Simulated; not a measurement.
# SrSnP (P4/nmm): equation of state, part 3 of 3

Aim: the bulk modulus of SrSnP (P4/nmm) from energies at several volumes around the relaxed one, with shape and atoms relaxed at each.

DFT PBE, scalar-relativistic, plane waves, PAW. The steps go on from the part before.

### 5 At 1.040 of the relaxed volume

input.yaml reads:

```yaml
crystal:
  lattice:
    - [4.4482124873, 0.0, 0.0]
    - [0.0, 4.4482124873, 0.0]
    - [0.0, 0.0, 9.1597265743]
  atoms:
    - { symbol: Sr, position: [0.0, 0.5, 0.6656835741] }
    - { symbol: Sr, position: [0.5, 0.0, 0.3343164259] }
    - { symbol: Sn, position: [0.5, 0.0, 0.9469015373] }
    - { symbol: Sn, position: [0.0, 0.5, 0.0530984627] }
    - { symbol: P, position: [0.0, 0.5, 0.3266955468] }
    - { symbol: P, position: [0.5, 0.0, 0.6733044532] }
basis:
  ecutwfc: 420
  ecutrho_ratio: 4
kpoints:
  mp_grid: { grid: [10, 10, 6] }
hamiltonian:
  xc: pbe
scf:
  occupations: { method: gaussian, width: 0.05 }
output:
  forces: true
  stress: true
  eigenvalues: true
relax:
  f_tol: 0.01
  max_steps: 40
  cell: { stress_tol: 0.1, fix: [volume] }
```

The run is started by

```
dft run input.yaml --threads 4 --pin off --max-ram 10240MiB --backend cpu --events-out ev --progress --plain --runs-dir out
```

Output:

```text
Warning: RAYON_NUM_THREADS=4 ignored (pool sized by the plan → 4); use --threads N
Engine: dft, x86_64-unknown-linux-gnu
Pseudopotentials: kind: paw
Pseudopotential: Sr, paw, valence charge 10, recommended cutoff 420 eV (normal), Sr.paw
Pseudopotential: Sn, paw, valence charge 14, recommended cutoff 420 eV (normal), Sn.paw
Pseudopotential: P, paw, valence charge 5, recommended cutoff 420 eV (normal), P.paw
Functional definition: PBE
  parameter kappa = 0.804
  parameter beta = 0.06672455060314922
  exchange = pbe_x(kappa = kappa, mu = beta*pi^2/3)
  correlation = pbe_c(beta = beta)
Crystal: 6 atoms, lattice volume = 181.240 Å³
Basis set: ecut = 420 eV, 3583 PW (Γ), exchange–correlation on 60×60×128 points (8 copies of the dense FFT grid, shifted against one another)
Bands: 35, of which v1, the nominal top of the filled ones, is band 29 counted from 1 (28 counted from 0)
Symmetry: 16 space group operations
Space group: P4/nmm (ITA 129), of the structure as read, at distance tolerance 5.7e-5 Å
k-points: 84 of 600
Non-local potential: Sr, projectors of the file, l = 0: 3, l = 1: 2, l = 2: 2
Non-local potential: Sn, projectors of the file, l = 0: 2, l = 1: 2, l = 2: 2, l = 3: 2
Non-local potential: P, projectors of the file, l = 0: 2, l = 1: 2, l = 2: 2
PAW form: soft (Blöchl's): semilocal exchange-correlation on the pseudo side does not see the compensation charge
PAW one-centre angular grid: Sr, 110 points (default); XC on 64 Gauss nodes
PAW one-centre angular grid: Sn, 590 points (default); XC on 64 Gauss nodes
PAW one-centre angular grid: P, 110 points (default); XC on 64 Gauss nodes
Initial density: superposition of atomic densities (neutral atoms: chi_scale 0, normalization atom), corrected by the library's trained network
Initial wavefunctions: pseudopotential atomic-orbital guess
Functional: x = pbe(κ = 0.804, μ = 0.2195149727645171), c = pbe(β = 0.06672455060314922)
SCF iter   1: F=—  HF=-20652.760168 eV  |F-HF|=—  |Δ(HF+E_count)|=         —  Δρ=1.15e-3  dr2=4.47e-3  ethr=1.77e-3  ⟨swp⟩=12.8  Hψ=17938  notcnv=0  defer=13
preconditioner: auto → Kerker (q_TF=auto, 2.256 Å⁻¹)  [metal: Δε(μ)=0.037 eV  Ē_g=6.475 eV  σ=0.050 eV  W_gap=0.39  n_scr=38 (ndim 8)  ℏωp=12.9 eV  f_vac=0.000  D(μ)=1.64/eV (n_scr^D=2)]
SCF iter   2: F=—  HF=-20652.760010 eV  |F-HF|=—  |Δ(HF+E_count)|=   1.58e-4  Δρ=6.96e-4  dr2=1.06e-3  ethr=7.70e-6  ⟨swp⟩=2.9  Hψ=6586  notcnv=0  defer=66
SCF iter   3: F=—  HF=-20652.760208 eV  |F-HF|=—  |Δ(HF+E_count)|=   1.98e-4  Δρ=3.53e-4  dr2=3.18e-4  ethr=1.82e-6  ⟨swp⟩=2.8  Hψ=5243  notcnv=0  defer=66
SCF iter   4: F=—  HF=-20652.760311 eV  |F-HF|=—  |Δ(HF+E_count)|=   1.03e-4  Δρ=7.95e-5  dr2=2.14e-5  ethr=5.48e-7  ⟨swp⟩=2.0  Hψ=4239  notcnv=0  defer=66
SCF iter   5: F=—  HF=-20652.760309 eV  |F-HF|=—  |Δ(HF+E_count)|=   2.36e-6  Δρ=2.68e-5  dr2=2.61e-6  ethr=3.69e-8  ⟨swp⟩=2.0  Hψ=3638  notcnv=0  defer=66
SCF iter   6: F=—  HF=-20652.760310 eV  |F-HF|=—  |Δ(HF+E_count)|=   6.69e-7  Δρ=7.59e-6  dr2=4.44e-7  ethr=4.51e-9  ⟨swp⟩=2.6  Hψ=4877  notcnv=0  defer=66
SCF iter   7: F=—  HF=-20652.760310 eV  |F-HF|=—  |Δ(HF+E_count)|=   3.37e-8  Δρ=3.56e-6  dr2=1.33e-7  ethr=1.72e-10  ⟨swp⟩=14.0  Hψ=15253  notcnv=0
SCF iter   8: F=-20652.760310 eV  HF=-20652.760310 eV  |F-HF|=3.86e-8  |Δ(HF+E_count)|=   1.07e-8  Δρ=1.88e-6  dr2=4.16e-8  ethr=1.72e-10  ⟨swp⟩=4.9  Hψ=9146  notcnv=0
SCF 1 converged in 8 iterations: F = -20652.760310 eV  dr2 = 4.16e-8
relax step   1: F+E_penalty+E_count = -20652.76030972 eV  Δ(F+E_penalty+E_count) = +0.000e0 eV  max|allowed force component| = 9.334e-2 eV/Å  Δτ_max = 0.0000 Å  P = -1.569 GPa  Ω = 181.240 Å³  fix = [volume]  reactions: volume -1.569 GPa  (8 SCF iters, dr2 threshold 1.00e-7 eV, accepted)
Initial density: handed on by an earlier stage of this run
Initial wavefunctions: those handed on with the density
iter 1 solved again at ethr=1.34e-6 eV; its pass at ethr=3.10e-3 eV (dr2=7.76e-4 eV) is discarded
SCF iter   1: F=—  HF=-20652.761248 eV  |F-HF|=—  |Δ(HF+E_count)|=         —  Δρ=4.64e-4  dr2=1.05e-3  ethr=1.34e-6  ⟨swp⟩=3.2  Hψ=16205  notcnv=0
preconditioner: auto → Kerker (q_TF=auto, 2.256 Å⁻¹)  [metal: Δε(μ)=0.040 eV  Ē_g=6.495 eV  σ=0.050 eV  W_gap=0.42  n_scr=38 (ndim 8)  ℏωp=12.9 eV  f_vac=0.000  D(μ)=1.54/eV (n_scr^D=2)]
SCF iter   2: F=—  HF=-20652.761106 eV  |F-HF|=—  |Δ(HF+E_count)|=   1.42e-4  Δρ=2.62e-4  dr2=3.29e-4  ethr=1.34e-6  ⟨swp⟩=1.0  Hψ=2944  notcnv=0
SCF iter   3: F=—  HF=-20652.761049 eV  |F-HF|=—  |Δ(HF+E_count)|=   5.68e-5  Δρ=6.08e-5  dr2=7.49e-6  ethr=5.67e-7  ⟨swp⟩=2.1  Hψ=4351  notcnv=0
SCF iter   4: F=—  HF=-20652.761049 eV  |F-HF|=—  |Δ(HF+E_count)|=   8.34e-8  Δρ=1.56e-5  dr2=1.54e-6  ethr=1.29e-8  ⟨swp⟩=2.7  Hψ=5008  notcnv=0
SCF iter   5: F=-20652.761049 eV  HF=-20652.761049 eV  |F-HF|=3.15e-8  |Δ(HF+E_count)|=   7.24e-8  Δρ=5.95e-6  dr2=1.64e-7  ethr=9.39e-10  ⟨swp⟩=10.0  Hψ=14320  notcnv=0
SCF 2 converged in 5 iterations: F = -20652.761049 eV  dr2 = 1.64e-7
relax step   2: F+E_penalty+E_count = -20652.76104931 eV  Δ(F+E_penalty+E_count) = -7.396e-4 eV  max|allowed force component| = 3.076e-2 eV/Å  Δτ_max = 0.0115 Å  P = -1.462 GPa  Ω = 181.240 Å³  fix = [volume]  reactions: volume -1.462 GPa  (5 SCF iters, dr2 threshold 5.45e-7 eV, accepted)
iter 1 solved again at ethr=1.11e-6 eV; its pass at ethr=3.10e-3 eV (dr2=6.43e-4 eV) is discarded
SCF iter   1: F=—  HF=-20652.761331 eV  |F-HF|=—  |Δ(HF+E_count)|=         —  Δρ=3.25e-4  dr2=8.00e-4  ethr=1.11e-6  ⟨swp⟩=3.2  Hψ=15688  notcnv=0
preconditioner: auto → Kerker (q_TF=auto, 2.256 Å⁻¹)  [metal: Δε(μ)=0.040 eV  Ē_g=6.488 eV  σ=0.050 eV  W_gap=0.43  n_scr=38 (ndim 8)  ℏωp=12.9 eV  f_vac=0.000  D(μ)=1.58/eV (n_scr^D=2)]
SCF iter   2: F=—  HF=-20652.761250 eV  |F-HF|=—  |Δ(HF+E_count)|=   8.08e-5  Δρ=1.90e-4  dr2=2.92e-4  ethr=1.11e-6  ⟨swp⟩=1.0  Hψ=2941  notcnv=0
SCF iter   3: F=—  HF=-20652.761207 eV  |F-HF|=—  |Δ(HF+E_count)|=   4.38e-5  Δρ=4.18e-5  dr2=9.75e-6  ethr=5.03e-7  ⟨swp⟩=2.7  Hψ=4095  notcnv=0
SCF iter   4: F=—  HF=-20652.761199 eV  |F-HF|=—  |Δ(HF+E_count)|=   7.40e-6  Δρ=1.31e-5  dr2=1.83e-6  ethr=1.68e-8  ⟨swp⟩=2.1  Hψ=3823  notcnv=0
SCF iter   5: F=—  HF=-20652.761199 eV  |F-HF|=—  |Δ(HF+E_count)|=   1.91e-7  Δρ=5.89e-6  dr2=2.24e-7  ethr=3.16e-9  ⟨swp⟩=2.4  Hψ=4416  notcnv=0
SCF iter   6: F=-20652.761199 eV  HF=-20652.761199 eV  |F-HF|=1.18e-8  |Δ(HF+E_count)|=   5.36e-9  Δρ=2.57e-6  dr2=2.02e-8  ethr=1.02e-10  ⟨swp⟩=9.6  Hψ=14510  notcnv=0
SCF 3 converged in 6 iterations: F = -20652.761199 eV  dr2 = 2.02e-8
relax step   3: F+E_penalty+E_count = -20652.76119908 eV  Δ(F+E_penalty+E_count) = -1.498e-4 eV  max|allowed force component| = 1.044e-2 eV/Å  Δτ_max = 0.0061 Å  P = -1.484 GPa  Ω = 181.240 Å³  energy of the carried Pulay correction = -2.966e-18 eV  fix = [volume]  reactions: volume -1.484 GPa  (6 SCF iters, dr2 threshold 5.91e-8 eV, accepted)
[... 10 lines left out ...]
relax step   4: F+E_penalty+E_count = -20652.76120269 eV  Δ(F+E_penalty+E_count) = -3.610e-6 eV  max|allowed force component| = 1.457e-2 eV/Å  Δτ_max = 0.0038 Å  P = -1.496 GPa  Ω = 181.240 Å³  energy of the carried Pulay correction = +1.424e-16 eV  fix = [volume]  reactions: volume -1.496 GPa  (6 SCF iters, dr2 threshold 6.81e-9 eV, accepted)
[... 8 lines left out ...]
relax step   5: F+E_penalty+E_count = -20652.76122939 eV  Δ(F+E_penalty+E_count) = -2.670e-5 eV  max|allowed force component| = 2.712e-3 eV/Å  Δτ_max = 0.0022 Å  P = -1.486 GPa  Ω = 181.240 Å³  energy of the carried Pulay correction = +5.932e-18 eV  fix = [volume]  reactions: volume -1.486 GPa  (5 SCF iters, dr2 threshold 1.33e-8 eV, accepted)
Initial wavefunctions: pseudopotential atomic-orbital guess (no wavefunctions were taken with the density)
iter 1 solved again at ethr=1.65e-6 eV; its pass at ethr=3.10e-3 eV (dr2=9.58e-4 eV) is discarded
SCF iter   1: F=—  HF=-20652.761229 eV  |F-HF|=—  |Δ(HF+E_count)|=         —  Δρ=5.24e-6  dr2=3.14e-8  ethr=1.65e-6  ⟨swp⟩=4.0  Hψ=26054  notcnv=0
eigensolver tolerance schedule: the retry pair's looser diagonalisation over-reported the residual by 30469.14 of it (diagonalisation noise at an unbounded share of the residual, at the tolerance the schedule requests for it); recorded, not acted on — ethr = c·dr2/N_el stays at c = 1.0e-1
preconditioner: auto → Kerker (q_TF=auto, 2.256 Å⁻¹)  [metal: Δε(μ)=0.039 eV  Ē_g=6.490 eV  σ=0.050 eV  W_gap=0.41  n_scr=38 (ndim 8)  ℏωp=12.9 eV  f_vac=0.000  D(μ)=1.57/eV (n_scr^D=2)]
SCF iter   2: F=—  HF=-20652.761227 eV  |F-HF|=—  |Δ(HF+E_count)|=   1.73e-6  Δρ=3.31e-6  dr2=1.36e-8  ethr=5.42e-11  ⟨swp⟩=5.0  Hψ=9144  notcnv=0
SCF iter   3: F=—  HF=-20652.761227 eV  |F-HF|=—  |Δ(HF+E_count)|=   4.85e-9  Δρ=2.07e-6  dr2=6.14e-9  ethr=2.34e-11  ⟨swp⟩=2.0  Hψ=4053  notcnv=0
SCF iter   4: F=—  HF=-20652.761227 eV  |F-HF|=—  |Δ(HF+E_count)|=   1.68e-9  Δρ=4.63e-7  dr2=9.68e-10  ethr=1.06e-11  ⟨swp⟩=2.0  Hψ=4992  notcnv=0
SCF iter   5: F=-20652.761227 eV  HF=-20652.761227 eV  |F-HF|=1.82e-10  |Δ(HF+E_count)|=  2.55e-10  Δρ=4.25e-7  dr2=2.09e-10  ethr=1.00e-12  ⟨swp⟩=8.2  Hψ=16933  notcnv=0
SCF 6 converged in 5 iterations: F = -20652.761227 eV  dr2 = 2.09e-10
relax step   6: F+E_penalty+E_count = -20652.76122682 eV  Δ(F+E_penalty+E_count) = +2.570e-6 eV  max|allowed force component| = 2.721e-3 eV/Å  Δτ_max = 0.0000 Å  P = -1.486 GPa  Ω = 181.240 Å³  fix = [volume]  reactions: volume -1.486 GPa  stress off target by 3.25e-3 GPa on what of the cell is left free  SCF on the basis re-selected at this cell (its energy is not comparable with the rows above)  (5 SCF iters)
basis re-selected at this cell: Δ(F+E_penalty+E_count) = +2.570e-6 eV, ΔP = +0.000 GPa vs the last step (what re-selecting the basis moved, of the pressure what is left beyond the Pulay correction that the steps carried, after the strain that the cell walked since its last selection, with what the two solves' SCF thresholds leave and, on support functions, any second-order correction that the steps lacked; it is no measure of the basis error at this ecutwfc). This SCF's stress stands 3.25e-3 GPa from its target on what of the cell is left free (relax.cell.stress_tol is 1.00e-1 GPa) and its largest allowed force component is 2.72e-3 eV/Å (relax.f_tol is 1.00e-2 eV/Å): within both
SCF converged after 5 iterations
Free energy (F): -20652.761227 eV
Harris-Foulkes:  -20652.761227 eV  (|F-HF|=1.82e-10)
Internal energy: -20652.759258 eV  (E = F + TS)
E sigma→0 (E₀):  -20652.760243 eV
Entropy (-TS):   -0.001968 eV (-0.328 meV/atom)
Fermi energy:    7.358244 eV
--- Per-component energies (eV) ---
  E_band       = -440.706584
  E_kinetic    = 999.158191
  E_local      = -4019.602419  (includes V_loc(G=0)·N_el)
  E_nonlocal   = 406.700963
  E_hartree    = 1807.989444
  E_xc         = -1233.139758
  E_vxc        = -635.507892  (∫ρ·V_xc dr)
  E_paw        = -14800.882294  (= ΣΔE_a)
  E_vpaw       = -807.435140  (= ΣTr[D̂ρ^β])
  E_aug_tail   = 0.000003  (compensation charges beyond the density's cutoff)
  E_ewald      = -3812.983388
  E_smearing   = -0.001968  (= −TS)
  E_closure    = 0.000000  (closes the sum)
  Σ components = -20652.761227   (vs F -20652.761227, Δ=0.00e0)
--- Forces (eV/Å), atoms counted from 1 ---
  atom   1  Sr     0.00000000     0.00000000    -0.00082897
  atom   2  Sr     0.00000000     0.00000000     0.00082897
  atom   3  Sn     0.00000000     0.00000000     0.00272062
  atom   4  Sn     0.00000000     0.00000000    -0.00272062
  atom   5  P      0.00000000     0.00000000    -0.00011340
  atom   6  P      0.00000000     0.00000000     0.00011340
  max |Σ_I F_I| component: 0.00e0 eV/Å
--- Stress (GPa, compression-positive) ---
       -1.487460       0.000000       0.000000
        0.000000      -1.487460       0.000000
        0.000000       0.000000      -1.482590
  P = ⅓ Tr σ = -1.4858 GPa (-14.858 kbar)
--- Band table (eV; the first three rows and the last of 84) ---
  k-point 0: bands = ["-27.7770", "-27.7691", "-14.2399", "-14.1843", "-14.1283", "-14.1018", "-14.0804", "-14.0727", "-14.0727", "-14.0694", "-14.0694", "-14.0269", "-9.9585", "-9.8739", "-9.7520", "-9.7520", "-9.7144", "-9.7144", "-3.0950", "-2.3824", "-0.6822", "2.6863", "4.7005", "5.7349", "5.7982", "5.7982", "6.7662", "6.7662", "7.3957", "7.3957", "8.5928", "9.5646", "9.8017", "10.5465", "11.1276"]
  k-point 1: bands = ["-27.7770", "-27.7691", "-14.2399", "-14.1843", "-14.1283", "-14.1018", "-14.0804", "-14.0727", "-14.0727", "-14.0694", "-14.0694", "-14.0269", "-9.9576", "-9.8747", "-9.7518", "-9.7518", "-9.7145", "-9.7145", "-3.0657", "-2.4246", "-0.6669", "2.5932", "4.9120", "5.7900", "5.7987", "5.7987", "6.7013", "6.7013", "7.5125", "7.5125", "8.6143", "9.1895", "9.5022", "10.5514", "10.8965"]
  k-point 2: bands = ["-27.7770", "-27.7691", "-14.2399", "-14.1843", "-14.1283", "-14.1019", "-14.0804", "-14.0727", "-14.0727", "-14.0694", "-14.0694", "-14.0269", "-9.9557", "-9.8765", "-9.7516", "-9.7516", "-9.7147", "-9.7147", "-2.9932", "-2.5225", "-0.6367", "2.4353", "5.3742", "5.7998", "5.7998", "5.9061", "6.6063", "6.6063", "7.7258", "7.7258", "8.3220", "8.6647", "9.3788", "10.3695", "10.3951"]
  k-point 83: bands = ["-27.7670", "-27.7670", "-14.1677", "-14.1677", "-14.1199", "-14.1199", "-14.0838", "-14.0838", "-14.0746", "-14.0746", "-14.0721", "-14.0721", "-9.8976", "-9.8976", "-9.8355", "-9.8355", "-9.7806", "-9.7806", "-2.2967", "-2.2967", "1.1902", "1.1902", "3.8668", "3.8668", "5.4116", "5.4116", "5.5777", "5.5777", "6.7422", "6.7422", "8.3684", "8.3684", "9.4477", "9.4477", "11.8991"]
--- Relaxed structure (5 steps of the walk, 5 accepted, 1 SCFs on fresh bases) ---
  F+E_penalty+E_count = -20652.76122682 eV   max|allowed force component| = 2.721e-3 eV/Å   (the final SCF, on the basis selected at the relaxed cell)
  cell:  # Å, volume = 181.2398 Å³
    - [4.448838625910792, 1.2418071424725522e-35, 0.0]
    - [1.2418071424725522e-35, 4.448838625910792, 0.0]
    - [0.0, 0.0, 9.15714843858472]
  atoms:
    - { symbol: Sr, position: [2.0647685380694747e-36, 0.49999999999999994, 0.66538484901039] }
    - { symbol: Sr, position: [0.49999999999999994, 3.875845378628678e-38, 0.33461515098961003] }
    - { symbol: Sn, position: [0.49999999999999994, -2.9949714289403685e-37, 0.9465802371969837] }
    - { symbol: Sn, position: [-2.036580571679449e-36, 0.49999999999999994, 0.05341976280301629] }
    - { symbol: P, position: [1.1979885715761437e-37, 0.49999999999999994, 0.32600264195913814] }
    - { symbol: P, position: [0.49999999999999994, 8.104040337132709e-38, 0.6739973580408618] }
```

It took 43 s on 4 threads of Intel Xeon Platinum 8375C at 2.90GHz (Ice Lake), shared host; peak memory 0.84 GiB.

How the relaxation went:

| step | energy from step 1 (meV/atom) | largest force component (eV/Å) | pressure (GPa) | volume (Å³/atom) |
| --- | --- | --- | --- | --- |
| 1 | 0.0 | 0.093 | -1.57 | 30.207 |
| 2 | -0.1 | 0.031 | -1.46 | 30.207 |
| 3 | -0.1 | 0.010 | -1.48 | 30.207 |
| 4 | -0.1 | 0.015 | -1.50 | 30.207 |
| 5 | -0.2 | 0.003 | -1.49 | 30.207 |
| 6 | -0.2 | 0.003 | -1.49 | 30.207 |

Step 1 is the start. Step 6 repeats the geometry before it on a plane-wave basis chosen anew for the final cell, which leaves the energy as it was.

This gives: volume 30.207 Å³/atom, pressure -1.49 GPa, metallic.

### 6 Energy and pressure against volume

Energies have the smearing extrapolated to zero and count from the lowest point.

| volume (Å³/atom) | energy (meV/atom) | pressure (GPa) | gap (eV) |
| --- | --- | --- | --- |
| 27.883 | 6.47 | 1.84 | metal |
| 28.464 | 1.57 | 0.87 | metal |
| 29.045 | 0.00 | 0.00 | metal |
| 29.626 | 1.43 | -0.78 | metal |
| 30.207 | 5.56 | -1.49 | metal |

volume (Å³/atom), energy (meV/atom) and a bar:
```
    27.88        6.5 ##############################
    28.46        1.6 #######
    29.04        0.0 
    29.63        1.4 #######
    30.21        5.6 ##########################
```

### 7 Outcome

The summary covers parts 1 to 3.

| quantity | value |
| --- | --- |
| V0 | 29.048 Å³/atom |
| B0 | 41 GPa |
| B0′ | 4.3 |
| scatter of the fit | 0.000 meV/atom |

What this shows: A third-order Birch–Murnaghan fit puts the minimum at 29.05 Å³/atom with a bulk modulus of 41 GPa. One per cent of compression takes about 0.41 GPa. These are values at 0 K without zero-point motion. Spin–orbit coupling is left out, though the cell holds Sn; it can open a gap where p bands cross.
